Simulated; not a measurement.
**Hg2H2Pd: a trial structure relaxed**

Aim: relax a trial structure of Hg2H2Pd and see where it ends.

Method: DFT PBE, scalar-relativistic, plane waves, PAW.

1 further run of the same task is left out (it didn't finish). Runs told in other sessions of the task aren't counted.

### 1 The structure to begin with

It takes space group P-3m1 (No. 164, trigonal). Conventional cell: a = 3.643 Å, b = 3.643 Å, c = 6.480 Å, α = 90.00°, β = 90.00°, γ = 120.00°. Hg (site symmetry 3m) has 4 H at 2.16 to 2.17 Å in its first shell of neighbours. Pd (site symmetry -3m) is surrounded by 6 Hg at 2.83 Å and 6 H at 3.21 Å.

Coordinates:

```cif
data_structure
_symmetry_space_group_name_H-M 'P-3m1'
_symmetry_Int_Tables_number 164
_cell_length_a 3.6435
_cell_length_b 3.6435
_cell_length_c 6.4796
_cell_angle_alpha 90.000
_cell_angle_beta 90.000
_cell_angle_gamma 120.000
_cell_volume 74.49
loop_
_atom_site_label
_atom_site_type_symbol
_atom_site_symmetry_multiplicity
_atom_site_Wyckoff_symbol
_atom_site_fract_x
_atom_site_fract_y
_atom_site_fract_z
_atom_site_occupancy
Hg1 Hg 2 d 0.66667 0.33333 0.70840 1
H1 H 2 d 0.66667 0.33333 0.37453 1
Pd1 Pd 1 a 0.00000 0.00000 0.00000 1
```

The cell is invented: species swapped into a database cell of Ho2SeO2 (P-3m1, No. 164), with Hg on the Ho sites, Pd on the Se sites and H on the O sites. Lengths come from tabulated atomic sizes and are only a guess.

### 2 The guess as it stands, on a coarse mesh

Contents of input.yaml:

```yaml
crystal:
  lattice:
    - [3.64347423, 0.0, 0.0]
    - [-1.82173711, 3.15534124, 0.0]
    - [0.0, 0.0, 6.47959232]
  atoms:
    - { symbol: Hg, position: [0.66666667, 0.33333333, 0.70839918] }
    - { symbol: Hg, position: [0.33333333, 0.66666667, 0.29160082] }
    - { symbol: H, position: [0.66666667, 0.33333333, 0.37452912] }
    - { symbol: H, position: [0.33333333, 0.66666667, 0.62547088] }
    - { symbol: Pd, position: [0.0, 0.0, 0.0] }
basis:
  ecutwfc: 420
kpoints:
  mp_grid: { grid: [6, 6, 4] }
hamiltonian:
  xc: pbe
scf:
  occupations: { method: gaussian, width: 0.1 }
  lower_state_search: "off"
output:
  forces: true
  stress: true
  eigenvalues: true
```

The run is started by

```console
dft run input.yaml --threads 1 --pin off --max-ram 2560MiB --backend cpu --events-out ev --progress --plain --runs-dir out
```

Log, cut to the lines that bear on the results:

```text
Warning: RAYON_NUM_THREADS=1 ignored (pool sized by the plan → 1); use --threads N
[...]
Pseudopotentials: kind: paw
Pseudopotential: Hg, paw, valence charge 20, recommended cutoff 420 eV (normal), Hg.paw
Pseudopotential: H, paw, valence charge 1, recommended cutoff 420 eV (normal), H.paw
Pseudopotential: Pd, paw, valence charge 18, recommended cutoff 420 eV (normal), Pd.paw
Functional definition: PBE
[...]
Crystal: 5 atoms, lattice volume = 74.492 Å³
Basis set: ecut = 420 eV, 1449 PW (Γ), exchange–correlation on 50×50×90 points (8 copies of the dense FFT grid, shifted against one another)
Bands: 36, of which v1, the nominal top of the filled ones, is band 30 counted from 1 (29 counted from 0)
Symmetry: 12 space group operations
[...]
SCF converged after 7 iterations
Free energy (F): -34629.149598 eV
[...]
E sigma→0 (E₀):  -34629.147562 eV
Entropy (-TS):   -0.004072 eV (-0.814 meV/atom)
Fermi energy:    13.316563 eV
[...]
--- Forces (eV/Å), atoms counted from 1 ---
  atom   1  Hg    -0.00000000    -0.00000000     0.43635675
  atom   2  Hg     0.00000000     0.00000000    -0.43635675
  atom   3  H      0.00000000    -0.00000000     0.20233744
  atom   4  H     -0.00000000     0.00000000    -0.20233744
  atom   5  Pd     0.00000000    -0.00000000     0.00000000
[...]
--- Stress (GPa, compression-positive) ---
       -1.283549       0.000000      -0.000000
        0.000000      -1.283549       0.000000
       -0.000000       0.000000       0.256469
  P = ⅓ Tr σ = -0.7702 GPa (-7.702 kbar)
--- Band table (eV; the first three rows and the last of 24) ---
[...]
```

It took 1.9 s on 1 thread of Intel Xeon 6975P-C (Granite Rapids), shared host; peak memory 0.42 GiB.

From the probe: pressure -0.8 GPa, largest force 0.44 eV/Å, gap on this mesh none (metal). A guess like this is first relaxed loosely on the coarse mesh.

[end of part 1 of 4]
